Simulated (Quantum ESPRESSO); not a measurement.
# Ge2W under changes of volume

One of the cells (15.049 Å³/atom); the others are scaled copies at fixed shape and fractional positions:

```
CELL_PARAMETERS angstrom
-1.66000 1.66000 4.09600
1.66000 -1.66000 4.09600
1.66000 1.66000 -4.09600
ATOMIC_POSITIONS crystal
W 0.00000 0.00000 0.00000
Ge 0.66670 0.66670 0.00000
Ge 0.33330 0.33330 0.00000
```

- Program: Quantum ESPRESSO 7.5
- Functional: LDA
- Potentials or basis: GBRV 1.5 LDA
- Cutoff: 762 eV
- Density cutoff: 6095 eV
- k mesh: 11 × 11 × 11
- Occupations: fermi-dirac, width 0.05 eV
- Spin: no spin polarisation

```tsv
volume (Å³/atom)	energy over the lowest point (meV/atom)	pressure (GPa)
14.146	8.04	6.7
14.447	0.00	2.0
14.748	0.32	-2.2
15.049	?	?
15.350	22.46	-9.3
15.651	42.69	-12.2
15.952	68.12	-14.8
```

What does the run at 15.049 Å³/atom give?

Energy over the lowest point 8.08 meV/atom; pressure -6.0 GPa.

Worked out: A Birch-Murnaghan fit of order 3 (a polynomial in V^(-2/3)) to the other rows has its minimum at 14.58 Å³/atom with B0 = V·E''(V) = 204 GPa and B' = 4.8 at fixed shape and positions, which overstates the stiffness. It gives 8.09 meV/atom at 15.049 Å³/atom, against the run's 8.08, and -dE/dV = -6.0 GPa, against -6.0.

Energies are extrapolated to zero smearing.

Time and hardware: 7 timed runs behind this (LDA single point; inputs of 3 atoms) took 1.8 to 2.8 min of wall time each (median 2.1 min), on 2 MPI ranks of Intel Xeon Platinum 8488C (Sapphire Rapids). Launch command: `OMP_NUM_THREADS=1 mpirun -n 2 pw.x -nk 2 -in pw.in > pw.out`. The hosts were shared, so the times are rough.
